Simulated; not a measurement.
# LuSe: stress in a strained cell

Aim: deform LuSe (zz strain of +1 %) and compute stress, forces and field gradients with LAPW, PAW and all-electron datasets made for the crystal.

Method: DFT PBEsol, scalar-relativistic.

## 1. The system as given

Symmetry: Fm-3m, No. 225, cubic system. Conventional cell: a = 5.576 Å, b = 5.576 Å, c = 5.576 Å, α = 90.00°, β = 90.00°, γ = 90.00°. Lu (site symmetry m-3m) has 6 Se at 2.79 Å as nearest neighbours. Se (site symmetry m-3m) is surrounded by 6 Lu at 2.79 Å.

Coordinates:

```
CELL_PARAMETERS angstrom
0.00000 2.78800 2.78800
2.78800 0.00000 2.78800
2.78800 2.78800 0.00000
ATOMIC_POSITIONS crystal
Lu 0.00000 0.00000 0.00000
Se 0.50000 0.50000 0.50000
```

Atoms are numbered in the order of the input: Lu1, Se2.

## 2. After the deformation

Space group Fm-3m before, I4/mmm after.

## 3. LAPW, all electrons

File input.yaml:

```yaml
crystal:
  lattice:
    - [0.0, 2.788, 2.81588]
    - [2.788, 0.0, 2.81588]
    - [2.788, 2.788, 0.0]
  atoms:
    - { symbol: Lu, position: [0.0, 0.0, 0.0] }
    - { symbol: Se, position: [0.5, 0.5, 0.5] }
kpoints:
  mp_grid: { grid: [9, 9, 9] }
  band_path:
    path:
      - [0.0, 0.0, 0.0]
      - [0.0, 0.5, 0.5]
      - [0.25, 0.75, 0.5]
      - [0.0, 0.5, 0.0]
      - [0.0, 0.0, 0.0]
      - [0.5, 0.5, 0.0]
      - [0.3725370062, 0.6274629938, 0.0]
      - [-0.3725370062, 0.3725370062, 0.0]
      - [0.0, 0.0, 0.0]
    npoints: 5
scf:
  occupations: { method: fermi_dirac, width: 0.02 }
hamiltonian:
  xc: pbesol
  pseudopotentials: { kind: all_electron, lapw: { basis_error: 0.001 } }
output:
  forces: true
  stress: true
  eigenvalues: true
```

Started as:

```sh
$ dft run input.yaml --threads 1 --pin off --max-ram 3072MiB --backend cpu --events-out ev --progress --plain --runs-dir out
```

Log (excerpt; [...] marks lines left out):

```text
LAPW: plane waves up to 8.120 Å⁻¹, error target 1.0e-3 eV per atom; small_component_spin mean_spin; Se in spheres of 1.303 Å, 24 of its electrons in bands, Dirac shells []; Lu in spheres of 1.485 Å, 41 of its electrons in bands, Dirac shells []
[...]
Pseudopotentials: kind: all_electron
Pseudopotential: Lu, LAPW, valence charge 41, Koelling and Harmon's equation, gaussian nucleus
Pseudopotential: Se, LAPW, valence charge 24, Koelling and Harmon's equation, gaussian nucleus
Functional definition: PBEsol
[...]
Crystal: 2 atoms, lattice volume = 43.775 Å³
Basis set: ecut = 251.22415890482537 eV, 403 PW (Γ), exchange–correlation at level 2
Bands: 39, of which v1, the nominal top of the filled ones, is band 33 counted from 1 (32 counted from 0)
Symmetry: 16 space group operations
Space group: I4/mmm (ITA 139), of the structure as read, at distance tolerance 3.5e-5 Å
k-points: 75 of 729
[...]
SCF iter   1: F=—  HF=-462206.321786 eV  |F-HF|=—  |Δ(HF+E_count)|=         —  Δρ=2.00e-2  dr2=3.50e-1  ethr=5.38e-4  ⟨swp⟩=2.3  Hψ=17756  notcnv=0
[...]
the basis was enlarged: its passes take 102.0 KiB over the memory plan, 1 of 1 planned eigensolver slots
[...]
SCF iter   8: F=-462206.185534 eV  HF=-462206.185534 eV  |F-HF|=3.78e-9  |Δ(HF+E_count)|=   2.60e-7  Δρ=3.92e-6  dr2=4.32e-9  ethr=4.19e-10  ⟨swp⟩=3.0  Hψ=8971  notcnv=0
[...]
NSCF: frozen V_eff on 41 k-points
SCF converged after 8 iterations
Free energy (F): -462206.185534 eV
[...]
E sigma→0 (E₀):  -462206.184401 eV
Entropy (-TS):   -0.002266 eV (-1.133 meV/atom)
Fermi energy:    17.111661 eV
[...]
--- Forces (eV/Å), atoms counted from 1 ---
  atom   1  Lu     0.00000000     0.00000000     0.00000000
  atom   2  Se    -0.00000000    -0.00000000     0.00000000
[...]
--- Stress (GPa, compression-positive) ---
       -1.451507       0.000000       0.000000
        0.000000      -1.451507       0.000000
        0.000000       0.000000      -3.087922
  P = ⅓ Tr σ = -1.9970 GPa (-19.970 kbar)
--- Band table (eV; the first three rows and the last of 75) ---
[...]
```

It took 23 s on 1 thread of Intel Xeon 6975P-C (Granite Rapids), shared host; peak memory 0.49 GiB.

Result: pressure -2.00 GPa; no gap.

## 4. PAW on the default files

File input.yaml:

```yaml
crystal:
  lattice:
    - [0.0, 2.788, 2.81588]
    - [2.788, 0.0, 2.81588]
    - [2.788, 2.788, 0.0]
  atoms:
    - { symbol: Lu, position: [0.0, 0.0, 0.0] }
    - { symbol: Se, position: [0.5, 0.5, 0.5] }
kpoints:
  mp_grid: { grid: [9, 9, 9] }
scf:
  occupations: { method: fermi_dirac, width: 0.02 }
hamiltonian:
  xc: pbesol
  pseudopotentials: { kind: paw }
output:
  forces: true
  stress: true
  eigenvalues: true
  efg: { contact_densities: true }
```

Started as:

```sh
$ dft run input.yaml --threads 1 --pin off --max-ram 3072MiB --backend cpu --events-out ev --progress --plain --runs-dir out
```

Log (excerpt; [...] marks lines left out):

```text
Lu: output.efg is read without spin–orbit coupling, which moves field gradients at and beside such atoms by some per cent and up to a factor of two; PAW files take it under magnetization.noncollinear and magnetization.spin_orbit
[...]
Pseudopotentials: kind: paw
Pseudopotential: Lu, paw, valence charge 25, recommended cutoff 420 eV (normal)
Pseudopotential: Se, paw, valence charge 16, recommended cutoff 420 eV (normal)
Functional definition: PBEsol
[...]
Crystal: 2 atoms, lattice volume = 43.775 Å³
Basis set: ecut = 420 eV, 869 PW (Γ), exchange–correlation on 54×54×54 points (8 copies of the dense FFT grid, shifted against one another)
Bands: 25, of which v1, the nominal top of the filled ones, is band 21 counted from 1 (20 counted from 0)
Symmetry: 16 space group operations
Space group: I4/mmm (ITA 139), of the structure as read, at distance tolerance 3.5e-5 Å
k-points: 75 of 729
[...]
Free energy (F): -20038.928096 eV
[...]
E sigma→0 (E₀):  -20038.926963 eV
Entropy (-TS):   -0.002266 eV (-1.133 meV/atom)
Fermi energy:    15.931768 eV
[...]
--- Forces (eV/Å), atoms counted from 1 ---
  atom   1  Lu     0.00000000     0.00000000     0.00000000
  atom   2  Se     0.00000000     0.00000000     0.00000000
[...]
--- Stress (GPa, compression-positive) ---
       -1.466368       0.000000       0.000000
        0.000000      -1.466368       0.000000
        0.000000       0.000000      -3.102946
  P = ⅓ Tr σ = -2.0119 GPa (-20.119 kbar)
--- PAW observables at the nuclei: V_zz in 10²¹ V/m², potentials from the cell's mean, atoms counted from 1 ---
  atom   1  Lu V_zz =    +2.091743   η = 0.0000   by run symmetry: allowed
            electrostatic potential = -13870.143489 V   contact ρ = 6955966.737801 e/Å³
  atom   2  Se V_zz =    +1.011494   η = 0.0000   by run symmetry: allowed
            electrostatic potential = -4716.073883 V   contact ρ = 262383.667784 e/Å³
--- Band table (eV; the first three rows and the last of 75) ---
[... band rows left out ...]
[...]
```

Wall time 4.8 s (1 thread of Intel Xeon 6975P-C (Granite Rapids), shared host); peak memory 0.5 GiB.

Result: pressure -2.01 GPa; no gap; Vzz Lu1 2.09 (η = 0.00), Se2 1.01 (η = 0.00) (10²¹ V/m²).

## 5. All-electron PAW on datasets made for the crystal

Edit input.yaml of step 4 so:

```diff
@@ -14,3 +14,3 @@
   xc: pbesol
-  pseudopotentials: { kind: paw }
+  pseudopotentials: { kind: all_electron, datasets: crystal }
 output:
```

Started as:

```sh
$ dft run input.yaml --threads 1 --pin off --max-ram 3072MiB --backend cpu --events-out ev --progress --plain --runs-dir out
```

Log (excerpt; [...] marks lines left out):

```text
[...]
band count auto-derived: 27 (N_el = 41.0; filled up to band 21; 25 by the electrons, moments and atoms)
Lu: output.efg is read without spin–orbit coupling, which moves field gradients at and beside such atoms by some per cent and up to a factor of two; PAW files take it under magnetization.noncollinear and magnetization.spin_orbit
[...]
Pseudopotentials: kind: all_electron
Pseudopotential: Lu, paw, valence charge 25, recommended cutoff 340 eV (normal), Koelling and Harmon's equation, gaussian nucleus
Pseudopotential: Se, paw, valence charge 16, recommended cutoff 340 eV (normal), Koelling and Harmon's equation, gaussian nucleus
Functional definition: PBEsol
[...]
Crystal: 2 atoms, lattice volume = 43.775 Å³
Basis set: ecut = 340 eV, 609 PW (Γ), exchange–correlation on 48×48×48 points (8 copies of the dense FFT grid, shifted against one another)
[...]
Fermi energy:    17.111625 eV
[...]
  The terms above E_closure are by the made datasets' own strengths, without shells solved beside the bands.
--- Forces (eV/Å), atoms counted from 1 ---
  atom   1  Lu    -0.00000000    -0.00000000     0.00000000
  atom   2  Se     0.00000000    -0.00000000    -0.00000000
[...]
--- Stress (GPa, compression-positive) ---
       -1.454241       0.000000       0.000000
        0.000000      -1.454241       0.000000
        0.000000       0.000000      -3.090630
  P = ⅓ Tr σ = -1.9997 GPa (-19.997 kbar)
--- PAW observables at the nuclei: V_zz in 10²¹ V/m², potentials from the cell's mean, atoms counted from 1 ---
  atom   1  Lu V_zz =    +2.239955   η = 0.0000   by run symmetry: allowed
            electrostatic potential = -13867.481571 V   contact ρ = 6952845.945596 e/Å³
  atom   2  Se V_zz =    +1.036224   η = 0.0000   by run symmetry: allowed
            electrostatic potential = -4714.403033 V   contact ρ = 262451.646418 e/Å³
--- Band table (eV; the first three rows and the last of 75) ---
[... band rows left out ...]
[...]
```

Run time: 23 s. Hardware: 1 thread of Intel Xeon 6975P-C (Granite Rapids), shared host; peak memory 0.75 GiB.

This run gives: pressure -2.00 GPa; no gap; Vzz Lu1 2.24 (η = 0.00), Se2 1.04 (η = 0.00) (10²¹ V/m²).

## 6. Side by side

Stress (GPa, compression positive):

```
          method     xx     yy     zz    yz    xz    xy
            LAPW  -1.45  -1.45  -3.09  0.00  0.00  0.00
             PAW  -1.47  -1.47  -3.10  0.00  0.00  0.00
crystal datasets  -1.45  -1.45  -3.09  0.00  0.00  0.00
```

```
          method  pressure (GPa)  Vzz Lu1 (10²¹ V/m²)  Vzz Se2 (10²¹ V/m²)  SCF cycles, all passes
            LAPW           -2.00                    –                    –                       8
             PAW           -2.01                 2.09                 1.01                       7
crystal datasets           -2.00                 2.24                 1.04                      14
```

## 7. Outcome

| quantity | value |
| --- | --- |
| pressure | LAPW -2.00, PAW -2.01, crystal datasets -2.00 GPa |
| largest shear or deviatoric stress (LAPW) | 1.09 GPa |

In words: The largest part of the stress beyond the pressure is 1.09 GPa in size, in the zz component; the atoms are carried along and not relaxed. No run of the undeformed cell stands beside it, so the pressure holds what the given cell had before the change. PAW: stress within 0.02 GPa of LAPW. Crystal datasets: stress within 0.01 GPa of LAPW. Spin-orbit coupling is left out, though the cell holds Lu; in elements this heavy it can shift bands and gaps by tenths of an eV.
